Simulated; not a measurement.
# CsScCl3: a trial structure relaxed, part 2 of 3

Where does CsScCl3 go from the start given, structure reported for this formula (P6_3/mmc, No. 194)?

DFT PBE, scalar-relativistic, plane waves, PAW. The steps go on from the part before.

**3. Full relaxation**

Contents of input.yaml:

```yaml
crystal:
  lattice:
    - [7.3500014212, 0.0, 0.0]
    - [-3.6750007106, 6.3652879486, 0.0]
    - [0.0, 0.0, 6.045]
  atoms:
    - { symbol: Cs, position: [0.3333333333, 0.6666666667, 0.75] }
    - { symbol: Cs, position: [0.6666666667, 0.3333333333, 0.25] }
    - { symbol: Sc, position: [0.0, 0.0, 0.0] }
    - { symbol: Sc, position: [0.0, 0.0, 0.5] }
    - { symbol: Cl, position: [0.1611, 0.8389, 0.25] }
    - { symbol: Cl, position: [0.3222, 0.1611, 0.75] }
    - { symbol: Cl, position: [0.1611, 0.3222, 0.25] }
    - { symbol: Cl, position: [0.8389, 0.1611, 0.75] }
    - { symbol: Cl, position: [0.6778, 0.8389, 0.25] }
    - { symbol: Cl, position: [0.8389, 0.6778, 0.75] }
basis:
  ecutwfc: 420
kpoints:
  mp_grid: { grid: [6, 6, 6] }
hamiltonian:
  xc: pbe
scf:
  occupations: { method: gaussian, width: 0.1 }
output:
  forces: true
  stress: true
  eigenvalues: true
relax:
  adjacent_minimum: "off"
  f_tol: 0.01
  max_steps: 80
  cell: { stress_tol: 0.05 }
```

The run is started by

```
$ dft run input.yaml --threads 1 --pin off --max-ram 2560MiB --backend cpu --events-out ev --progress --plain --runs-dir out
```

Standard output:

```text
Warning: RAYON_NUM_THREADS=1 ignored (pool sized by the plan → 1); use --threads N
Engine: dft, aarch64-unknown-linux-gnu
Pseudopotentials: kind: paw
Pseudopotential: Cs, paw, valence charge 9, recommended cutoff 420 eV (normal), Cs.paw
Pseudopotential: Sc, paw, valence charge 11, recommended cutoff 420 eV (normal), Sc.paw
Pseudopotential: Cl, paw, valence charge 7, recommended cutoff 420 eV (normal), Cl.paw
Functional definition: PBE
  parameter kappa = 0.804
  parameter beta = 0.06672455060314922
  exchange = pbe_x(kappa = kappa, mu = beta*pi^2/3)
  correlation = pbe_c(beta = beta)
Crystal: 10 atoms, lattice volume = 282.815 Å³
Basis set: ecut = 420 eV, 5553 PW (Γ), exchange–correlation on 100×100×90 points (8 copies of the dense FFT grid, shifted against one another)
Bands: 51, of which v1, the nominal top of the filled ones, is band 41 counted from 1 (40 counted from 0)
Symmetry: 24 space group operations
Space group: P63/mmc (ITA 194), of the structure as read, at distance tolerance 6.6e-5 Å
k-points: 28 of 216
Non-local potential: Cs, projectors of the file, l = 0: 3, l = 1: 2, l = 2: 2, l = 3: 2
Non-local potential: Sc, projectors of the file, l = 0: 3, l = 1: 2, l = 2: 3, l = 3: 1
Non-local potential: Cl, projectors of the file, l = 0: 2, l = 1: 2, l = 2: 2
PAW form: soft (Blöchl's): semilocal exchange-correlation on the pseudo side does not see the compensation charge
PAW one-centre angular grid: Cs, 194 points (default); XC on 64 Gauss nodes
PAW one-centre angular grid: Sc, 590 points (default); XC on 64 Gauss nodes
PAW one-centre angular grid: Cl, 110 points (default); XC on 64 Gauss nodes
Initial density: superposition of atomic densities (neutral atoms: chi_scale 0, normalization atom), corrected by the library's trained network
Initial wavefunctions: pseudopotential atomic-orbital guess
Functional: x = pbe(κ = 0.804, μ = 0.2195149727645171), c = pbe(β = 0.06672455060314922)
SCF iter   1: F=—  HF=-22110.003704 eV  |F-HF|=—  |Δ(HF+E_count)|=         —  Δρ=5.98e-3  dr2=6.90e-2  ethr=1.77e-3  ⟨swp⟩=8.1  Hψ=6452  notcnv=0
preconditioner: auto → LDOS  [metal: Δε(μ)=0.021 eV  Ē_g=8.359 eV  σ=0.100 eV  W_gap=0.11  n_scr=46 (ndim 8)  ℏωp=15.6 eV  f_vac=0.030  D(μ)=4.33/eV (n_scr^D=20)  β→1.0]
SCF iter   2: F=—  HF=-22109.983159 eV  |F-HF|=—  |Δ(HF+E_count)|=   2.05e-2  Δρ=1.60e-3  dr2=7.30e-3  ethr=8.42e-5  ⟨swp⟩=2.1  Hψ=3017  notcnv=0  defer=29
SCF iter   3: F=—  HF=-22109.981495 eV  |F-HF|=—  |Δ(HF+E_count)|=   1.66e-3  Δρ=3.91e-4  dr2=4.92e-4  ethr=8.90e-6  ⟨swp⟩=2.0  Hψ=2546  notcnv=0  defer=29
SCF iter   4: F=—  HF=-22109.981409 eV  |F-HF|=—  |Δ(HF+E_count)|=   8.63e-5  Δρ=1.64e-4  dr2=1.36e-4  ethr=6.00e-7  ⟨swp⟩=2.0  Hψ=2255  notcnv=0  defer=29
SCF iter   5: F=—  HF=-22109.981395 eV  |F-HF|=—  |Δ(HF+E_count)|=   1.40e-5  Δρ=7.50e-5  dr2=3.68e-5  ethr=1.66e-7  ⟨swp⟩=2.4  Hψ=2014  notcnv=0  defer=29
SCF iter   6: F=—  HF=-22109.981295 eV  |F-HF|=—  |Δ(HF+E_count)|=   9.95e-5  Δρ=3.04e-5  dr2=3.91e-6  ethr=4.49e-8  ⟨swp⟩=2.0  Hψ=1948  notcnv=0  defer=14
SCF iter   7: F=—  HF=-22109.981294 eV  |F-HF|=—  |Δ(HF+E_count)|=   1.00e-6  Δρ=6.91e-6  dr2=1.84e-7  ethr=4.76e-9  ⟨swp⟩=2.0  Hψ=2168  notcnv=0  defer=14
SCF iter   8: F=-22109.981295 eV  HF=-22109.981295 eV  |F-HF|=1.51e-9  |Δ(HF+E_count)|=   8.04e-8  Δρ=1.35e-6  dr2=5.33e-9  ethr=1.22e-10  ⟨swp⟩=12.4  Hψ=6090  notcnv=0
SCF 1 converged in 8 iterations: F = -22109.981295 eV  dr2 = 5.33e-9
relax step   1: F+E_penalty+E_count = -22109.98129457 eV  Δ(F+E_penalty+E_count) = +0.000e0 eV  max|allowed force component| = 3.661e-1 eV/Å  Δτ_max = 0.0000 Å  P = +2.002 GPa  Ω = 282.815 Å³  (8 SCF iters, dr2 threshold 1.00e-7 eV, accepted)
Crystal: 10 atoms, lattice volume = 293.003 Å³
Basis set: ecut = 420 eV, 5697 PW (Γ), exchange–correlation on 100×100×90 points (8 copies of the dense FFT grid, shifted against one another)
Initial density: handed on by an earlier stage of this run
Initial wavefunctions: those handed on with the density
iter 1 solved again at ethr=7.01e-5 eV; its pass at ethr=3.10e-3 eV (dr2=5.75e-2 eV) is discarded
SCF iter   1: F=—  HF=-22110.114113 eV  |F-HF|=—  |Δ(HF+E_count)|=         —  Δρ=2.65e-3  dr2=5.77e-2  ethr=7.01e-5  ⟨swp⟩=1.4  Hψ=7449  notcnv=0
preconditioner: auto → LDOS  [metal: Δε(μ)=0.023 eV  Ē_g=8.326 eV  σ=0.100 eV  W_gap=0.13  n_scr=58 (ndim 8)  ℏωp=15.3 eV  f_vac=0.038  D(μ)=4.20/eV (n_scr^D=20)  β→1.0]
SCF iter   2: F=—  HF=-22110.103025 eV  |F-HF|=—  |Δ(HF+E_count)|=   1.11e-2  Δρ=1.68e-3  dr2=9.04e-3  ethr=7.01e-5  ⟨swp⟩=2.0  Hψ=2037  notcnv=0
SCF iter   3: F=—  HF=-22110.101445 eV  |F-HF|=—  |Δ(HF+E_count)|=   1.58e-3  Δρ=8.97e-4  dr2=6.21e-3  ethr=1.10e-5  ⟨swp⟩=2.0  Hψ=2291  notcnv=0
SCF iter   4: F=—  HF=-22110.100325 eV  |F-HF|=—  |Δ(HF+E_count)|=   1.12e-3  Δρ=3.73e-4  dr2=5.01e-4  ethr=7.57e-6  ⟨swp⟩=2.0  Hψ=1966  notcnv=0
SCF iter   5: F=—  HF=-22110.100167 eV  |F-HF|=—  |Δ(HF+E_count)|=   1.58e-4  Δρ=1.27e-4  dr2=5.27e-5  ethr=6.11e-7  ⟨swp⟩=2.1  Hψ=2561  notcnv=0
SCF iter   6: F=-22110.100159 eV  HF=-22110.100158 eV  |F-HF|=9.25e-7  |Δ(HF+E_count)|=   8.63e-6  Δρ=1.79e-5  dr2=8.16e-7  ethr=1.22e-9  ⟨swp⟩=9.8  Hψ=8099  notcnv=0
SCF 2 converged in 6 iterations: F = -22110.100159 eV  dr2 = 8.16e-7
relax step   2: F+E_penalty+E_count = -22110.10015934 eV  Δ(F+E_penalty+E_count) = -1.189e-1 eV  max|allowed force component| = 3.077e-2 eV/Å  Δτ_max = 0.0203 Å  P = +0.402 GPa  Ω = 293.003 Å³  energy of the carried Pulay correction = -3.826e-4 eV  (6 SCF iters, dr2 threshold 1.00e-6 eV, accepted)
Crystal: 10 atoms, lattice volume = 304.256 Å³
Basis set: ecut = 420 eV, 5943 PW (Γ), exchange–correlation on 100×100×90 points (8 copies of the dense FFT grid, shifted against one another)
iter 1 solved again at ethr=8.27e-5 eV; its pass at ethr=3.10e-3 eV (dr2=6.78e-2 eV) is discarded
SCF iter   1: F=—  HF=-22110.141545 eV  |F-HF|=—  |Δ(HF+E_count)|=         —  Δρ=2.64e-3  dr2=6.89e-2  ethr=8.27e-5  ⟨swp⟩=1.6  Hψ=7007  notcnv=0
preconditioner: auto → LDOS  [metal: Δε(μ)=0.014 eV  Ē_g=8.294 eV  σ=0.100 eV  W_gap=0.08  n_scr=58 (ndim 8)  ℏωp=15.1 eV  f_vac=0.049  D(μ)=4.47/eV (n_scr^D=20)  β→1.0]
SCF iter   2: F=—  HF=-22110.131834 eV  |F-HF|=—  |Δ(HF+E_count)|=   9.71e-3  Δρ=2.37e-3  dr2=2.10e-2  ethr=8.27e-5  ⟨swp⟩=2.0  Hψ=1988  notcnv=0
SCF iter   3: F=—  HF=-22110.125623 eV  |F-HF|=—  |Δ(HF+E_count)|=   6.21e-3  Δρ=8.09e-4  dr2=4.70e-3  ethr=2.56e-5  ⟨swp⟩=2.1  Hψ=2249  notcnv=0
SCF iter   4: F=—  HF=-22110.124956 eV  |F-HF|=—  |Δ(HF+E_count)|=   6.67e-4  Δρ=4.39e-4  dr2=1.19e-3  ethr=5.73e-6  ⟨swp⟩=2.0  Hψ=1902  notcnv=0
SCF iter   5: F=—  HF=-22110.124694 eV  |F-HF|=—  |Δ(HF+E_count)|=   2.62e-4  Δρ=1.13e-4  dr2=5.98e-5  ethr=1.46e-6  ⟨swp⟩=2.2  Hψ=2146  notcnv=0
SCF iter   6: F=—  HF=-22110.124585 eV  |F-HF|=—  |Δ(HF+E_count)|=   1.10e-4  Δρ=1.72e-5  dr2=7.92e-7  ethr=1.07e-9  ⟨swp⟩=9.0  Hψ=8262  notcnv=0
SCF iter   7: F=-22110.124585 eV  HF=-22110.124585 eV  |F-HF|=6.15e-8  |Δ(HF+E_count)|=   7.39e-7  Δρ=4.17e-6  dr2=5.00e-8  ethr=9.66e-10  ⟨swp⟩=3.1  Hψ=5424  notcnv=0
SCF 3 converged in 7 iterations: F = -22110.124585 eV  dr2 = 5.00e-8
relax step   3: F+E_penalty+E_count = -22110.12458531 eV  Δ(F+E_penalty+E_count) = -2.443e-2 eV  max|allowed force component| = 1.997e-2 eV/Å  Δτ_max = 0.0373 Å  P = +0.024 GPa  Ω = 304.256 Å³  energy of the carried Pulay correction = -7.899e-4 eV  (7 SCF iters, dr2 threshold 8.77e-7 eV, accepted)
Crystal: 10 atoms, lattice volume = 304.213 Å³
iter 1 solved again at ethr=6.31e-7 eV; its pass at ethr=3.10e-3 eV (dr2=5.17e-4 eV) is discarded
SCF iter   1: F=—  HF=-22110.125656 eV  |F-HF|=—  |Δ(HF+E_count)|=         —  Δρ=3.57e-4  dr2=3.47e-4  ethr=6.31e-7  ⟨swp⟩=3.6  Hψ=7340  notcnv=0
preconditioner: auto → LDOS  [metal: Δε(μ)=0.010 eV  Ē_g=8.199 eV  σ=0.100 eV  W_gap=0.05  n_scr=58 (ndim 8)  ℏωp=15.1 eV  f_vac=0.047  D(μ)=4.58/eV (n_scr^D=26)  β→1.0]
SCF iter   2: F=—  HF=-22110.125598 eV  |F-HF|=—  |Δ(HF+E_count)|=   5.79e-5  Δρ=8.00e-5  dr2=3.44e-5  ethr=4.23e-7  ⟨swp⟩=2.3  Hψ=2420  notcnv=0
SCF iter   3: F=—  HF=-22110.125487 eV  |F-HF|=—  |Δ(HF+E_count)|=   1.11e-4  Δρ=4.84e-5  dr2=8.16e-6  ethr=4.20e-8  ⟨swp⟩=2.0  Hψ=2584  notcnv=0
SCF iter   4: F=—  HF=-22110.125484 eV  |F-HF|=—  |Δ(HF+E_count)|=   2.18e-6  Δρ=2.10e-5  dr2=2.63e-6  ethr=9.95e-9  ⟨swp⟩=2.1  Hψ=2125  notcnv=0
SCF iter   5: F=—  HF=-22110.125484 eV  |F-HF|=—  |Δ(HF+E_count)|=   3.83e-7  Δρ=1.14e-5  dr2=7.65e-7  ethr=3.21e-9  ⟨swp⟩=2.8  Hψ=2594  notcnv=0
SCF iter   6: F=—  HF=-22110.125484 eV  |F-HF|=—  |Δ(HF+E_count)|=   1.27e-7  Δρ=3.37e-6  dr2=6.07e-8  ethr=9.33e-10  ⟨swp⟩=2.1  Hψ=1956  notcnv=0
SCF iter   7: F=-22110.125484 eV  HF=-22110.125484 eV  |F-HF|=2.55e-10  |Δ(HF+E_count)|=   1.22e-8  Δρ=6.68e-7  dr2=2.02e-9  ethr=4.21e-11  ⟨swp⟩=6.8  Hψ=5538  notcnv=0
SCF 4 converged in 7 iterations: F = -22110.125484 eV  dr2 = 2.02e-9
relax step   4: F+E_penalty+E_count = -22110.12548390 eV  Δ(F+E_penalty+E_count) = -8.986e-4 eV  max|allowed force component| = 2.791e-3 eV/Å  Δτ_max = 0.0025 Å  P = +0.014 GPa  Ω = 304.213 Å³  energy of the carried Pulay correction = -7.883e-4 eV  (7 SCF iters, dr2 threshold 3.45e-8 eV, accepted)
Basis set: ecut = 420 eV, 5943 PW (Γ), exchange–correlation on 108×108×90 points (8 copies of the dense FFT grid, shifted against one another)
Initial wavefunctions: pseudopotential atomic-orbital guess (no wavefunctions were taken with the density)
iter 1 solved again at ethr=2.20e-8 eV; its pass at ethr=3.10e-3 eV (dr2=1.81e-5 eV) is discarded
SCF iter   1: F=—  HF=-22110.126501 eV  |F-HF|=—  |Δ(HF+E_count)|=         —  Δρ=6.60e-5  dr2=1.65e-6  ethr=2.20e-8  ⟨swp⟩=4.6  Hψ=10632  notcnv=0
preconditioner: auto → LDOS  [metal: Δε(μ)=0.010 eV  Ē_g=8.196 eV  σ=0.100 eV  W_gap=0.05  n_scr=58 (ndim 8)  ℏωp=15.1 eV  f_vac=0.048  D(μ)=4.58/eV (n_scr^D=26)  β→1.0]
SCF iter   2: F=—  HF=-22110.126460 eV  |F-HF|=—  |Δ(HF+E_count)|=   4.10e-5  Δρ=8.71e-6  dr2=1.48e-7  ethr=2.01e-9  ⟨swp⟩=2.0  Hψ=2584  notcnv=0
SCF iter   3: F=—  HF=-22110.126460 eV  |F-HF|=—  |Δ(HF+E_count)|=   5.51e-8  Δρ=2.05e-6  dr2=1.22e-8  ethr=1.80e-10  ⟨swp⟩=2.0  Hψ=2572  notcnv=0
SCF iter   4: F=—  HF=-22110.126460 eV  |F-HF|=—  |Δ(HF+E_count)|=  2.98e-10  Δρ=9.22e-7  dr2=3.74e-9  ethr=1.48e-11  ⟨swp⟩=2.0  Hψ=2583  notcnv=0
SCF iter   5: F=—  HF=-22110.126460 eV  |F-HF|=—  |Δ(HF+E_count)|=  5.71e-10  Δρ=5.94e-7  dr2=2.12e-9  ethr=4.56e-12  ⟨swp⟩=2.0  Hψ=2253  notcnv=0
SCF iter   6: F=-22110.126460 eV  HF=-22110.126460 eV  |F-HF|=6.55e-11  |Δ(HF+E_count)|=  4.15e-10  Δρ=1.31e-7  dr2=9.04e-11  ethr=1.00e-12  ⟨swp⟩=6.9  Hψ=6765  notcnv=0
SCF 5 converged in 6 iterations: F = -22110.126460 eV  dr2 = 9.04e-11
relax step   5: F+E_penalty+E_count = -22110.12646006 eV  Δ(F+E_penalty+E_count) = -9.762e-4 eV  max|allowed force component| = 2.809e-3 eV/Å  Δτ_max = 0.0000 Å  P = +0.016 GPa  Ω = 304.213 Å³  stress off target by 4.57e-2 GPa  SCF on the basis re-selected at this cell (its energy is not comparable with the rows above)  (6 SCF iters)
basis re-selected at this cell: Δ(F+E_penalty+E_count) = -9.762e-4 eV, ΔP = +0.001 GPa vs the last step (what re-selecting the basis moved, of the pressure what is left beyond the Pulay correction that the steps carried, after the strain that the cell walked since its last selection, with what the two solves' SCF thresholds leave and, on support functions, any second-order correction that the steps lacked; it is no measure of the basis error at this ecutwfc). The dense FFT grid was sized anew with the basis: this SCF ran on 54×54×45 points, the steps before it on 50×50×45, so part of this shift can come from that change (see relax.cell in the input reference). This SCF's stress stands 4.57e-2 GPa from its target on what of the cell is left free (relax.cell.stress_tol is 5.00e-2 GPa) and its largest allowed force component is 2.81e-3 eV/Å (relax.f_tol is 1.00e-2 eV/Å): within both
SCF converged after 6 iterations
Free energy (F): -22110.126460 eV
Harris-Foulkes:  -22110.126460 eV  (|F-HF|=6.55e-11)
Internal energy: -22110.103544 eV  (E = F + TS)
E sigma→0 (E₀):  -22110.115002 eV
Entropy (-TS):   -0.022916 eV (-2.292 meV/atom)
Fermi energy:    7.293657 eV
--- Per-component energies (eV) ---
  E_band       = -619.643288
  E_kinetic    = 1781.255839
  E_local      = -5040.427424  (includes V_loc(G=0)·N_el)
  E_nonlocal   = 398.565732
  E_hartree    = 1873.561303
  E_xc         = -1204.681414
  E_vxc        = -1249.420658  (∫ρ·V_xc dr)
  E_paw        = -16001.468759  (= ΣΔE_a)
  E_vpaw       = -256.739271  (= ΣTr[D̂ρ^β])
  E_aug_tail   = 0.000557  (compensation charges beyond the density's cutoff)
  E_ewald      = -3916.909378
  E_smearing   = -0.022916  (= −TS)
  E_closure    = 0.000000  (closes the sum)
  Σ components = -22110.126460   (vs F -22110.126460, Δ=0.00e0)
--- Forces (eV/Å), atoms counted from 1 ---
  atom   1  Cs    -0.00000000     0.00000000     0.00000000
  atom   2  Cs    -0.00000000    -0.00000000     0.00000000
  atom   3  Sc     0.00000000    -0.00000000     0.00000000
  atom   4  Sc     0.00000000    -0.00000000     0.00000000
  atom   5  Cl    -0.00243250     0.00140440     0.00000000
  atom   6  Cl    -0.00243250    -0.00140440     0.00000000
  atom   7  Cl    -0.00000000    -0.00280881     0.00000000
  atom   8  Cl     0.00243250    -0.00140440     0.00000000
  atom   9  Cl     0.00243250     0.00140440     0.00000000
  atom  10  Cl     0.00000000     0.00280881     0.00000000
  max |Σ_I F_I| component: 8.67e-19 eV/Å
--- Stress (GPa, compression-positive) ---
        0.000953       0.000000       0.000000
       -0.000000       0.000953       0.000000
        0.000000       0.000000       0.045690
  P = ⅓ Tr σ = 0.0159 GPa (0.159 kbar)
--- Band table (eV; the first three rows and the last of 28) ---
  k-point 0: bands = ["-43.6831", "-43.6261", "-22.5182", "-22.5182", "-22.4386", "-22.4386", "-22.3602", "-21.8439", "-16.6197", "-16.6074", "-10.7390", "-10.3281", "-10.3281", "-10.2987", "-10.2987", "-10.2461", "-3.5431", "-3.5431", "-3.5187", "-3.4235", "-3.4235", "-3.4086", "-0.2704", "0.1704", "0.5898", "0.7356", "0.7356", "0.9350", "0.9350", "1.1403", "1.1403", "1.3268", "1.3268", "1.4037", "1.4037", "1.6672", "2.0125", "2.0125", "2.1829", "2.3161", "6.0539", "7.2004", "7.2004", "7.9095", "8.1587", "8.1587", "8.6826", "8.6826", "9.2835", "9.3832", "9.3832"]
  k-point 1: bands = ["-43.6793", "-43.6300", "-22.5129", "-22.5129", "-22.4439", "-22.4439", "-22.3269", "-21.8798", "-16.6185", "-16.6079", "-10.7092", "-10.3254", "-10.3254", "-10.2999", "-10.2999", "-10.2831", "-3.5416", "-3.5416", "-3.5037", "-3.4378", "-3.4378", "-3.4187", "-0.1894", "0.1164", "0.7008", "0.7008", "0.7097", "0.9508", "0.9508", "0.9894", "0.9894", "1.3733", "1.3733", "1.5429", "1.5429", "1.7062", "1.9785", "2.0607", "2.0607", "2.2674", "6.2422", "7.2627", "7.2627", "8.0708", "8.0708", "8.1853", "8.7955", "8.7955", "9.0460", "9.2924", "9.2924"]
  k-point 2: bands = ["-43.6689", "-43.6404", "-22.4984", "-22.4984", "-22.4586", "-22.4586", "-22.2349", "-21.9769", "-16.6155", "-16.6094", "-10.6258", "-10.3807", "-10.3185", "-10.3185", "-10.3037", "-10.3037", "-3.5325", "-3.5325", "-3.4754", "-3.4723", "-3.4723", "-3.4380", "-0.0102", "0.1029", "0.6597", "0.6597", "0.8008", "0.8008", "0.8987", "1.0332", "1.0332", "1.3103", "1.3103", "1.5322", "1.8156", "1.8181", "1.8181", "2.1243", "2.1243", "2.1387", "6.7628", "7.4354", "7.4354", "7.8846", "7.8846", "8.3691", "8.8245", "8.9989", "8.9989", "9.0677", "9.0677"]
  k-point 27: bands = ["-43.6547", "-43.6547", "-22.4786", "-22.4786", "-22.4786", "-22.4786", "-22.1072", "-22.1072", "-16.6117", "-16.6117", "-10.4531", "-10.4531", "-10.3767", "-10.3767", "-10.3096", "-10.3096", "-3.4777", "-3.4777", "-3.4465", "-3.4465", "-3.4251", "-3.4251", "0.3366", "0.3366", "0.4816", "0.4816", "0.6547", "0.6547", "0.9466", "0.9466", "1.1949", "1.1949", "1.2944", "1.2944", "1.7436", "1.7436", "1.8521", "1.8521", "2.0116", "2.0116", "7.6339", "7.6339", "7.6938", "7.6938", "7.7428", "7.7428", "8.8884", "8.8884", "8.8887", "8.8887", "10.0621"]
--- Relaxed structure (4 steps of the walk, 4 accepted, 1 SCFs on fresh bases) ---
  F+E_penalty+E_count = -22110.12646006 eV   max|allowed force component| = 2.809e-3 eV/Å   (the final SCF, on the basis selected at the relaxed cell)
  cell:  # Å, volume = 304.2134 Å³
    - [7.657144490704144, 0.0, 0.0]
    - [-3.828572245352072, 6.631281649397845, 0.0]
    - [0.0, 0.0, 5.991203436838155]
  atoms:
    - { symbol: Cs, position: [0.3333333333333333, 0.6666666666666667, 0.7499999999999998] }
    - { symbol: Cs, position: [0.6666666666666666, 0.3333333333333333, 0.24999999999999997] }
    - { symbol: Sc, position: [-2.523160454217643e-19, 1.0901146907937482e-19, 0.0] }
    - { symbol: Sc, position: [-2.523160454217642e-19, 1.0901146907937533e-19, 0.49999999999999994] }
    - { symbol: Cl, position: [0.15995962169279332, 0.8400403783072066, 0.24999999999999997] }
    - { symbol: Cl, position: [0.3199192433855866, 0.1599596216927933, 0.7499999999999998] }
    - { symbol: Cl, position: [0.1599596216927933, 0.3199192433855866, 0.24999999999999997] }
    - { symbol: Cl, position: [0.8400403783072063, 0.1599596216927933, 0.7499999999999998] }
    - { symbol: Cl, position: [0.6800807566144131, 0.8400403783072066, 0.24999999999999997] }
    - { symbol: Cl, position: [0.8400403783072066, 0.6800807566144134, 0.7499999999999998] }
```

Run time: 2.7 min. Hardware: 1 thread of Arm Neoverse V1, shared host; peak memory 0.72 GiB.

Relaxation path:

```
step  energy from step 1 (eV/cell)  largest force component (eV/Å)  pressure (GPa)  volume (Å³)
   1                        0.0000                          0.3661            2.00       282.81
   2                       -0.1189                          0.0308            0.40       293.00
   3                       -0.1433                          0.0200            0.02       304.26
   4                       -0.1442                          0.0028            0.01       304.21
   5                       -0.1452                          0.0028            0.02       304.21
```

Step 1 is the start. Step 5 repeats the geometry before it on a plane-wave basis chosen anew for that cell, so its energy need not be comparable with the rows above.

|  | before | after | change |
| --- | --- | --- | --- |
| a (Å) | 7.350 | 7.657 | +4.2 % |
| b (Å) | 7.350 | 7.657 | +4.2 % |
| c (Å) | 6.045 | 5.991 | -0.9 % |
| volume (Å³/atom) | 28.28 | 30.42 | +7.6 % |
| shortest distance (Å) | 2.548 | 2.597 | +1.9 % |
| space group (0.01 Å) | P6_3/mmc | P6_3/mmc | same |

Forces and stress were held to the start's 24 operations: a distortion of lower symmetry was not tested.

[end of part 2 of 3]
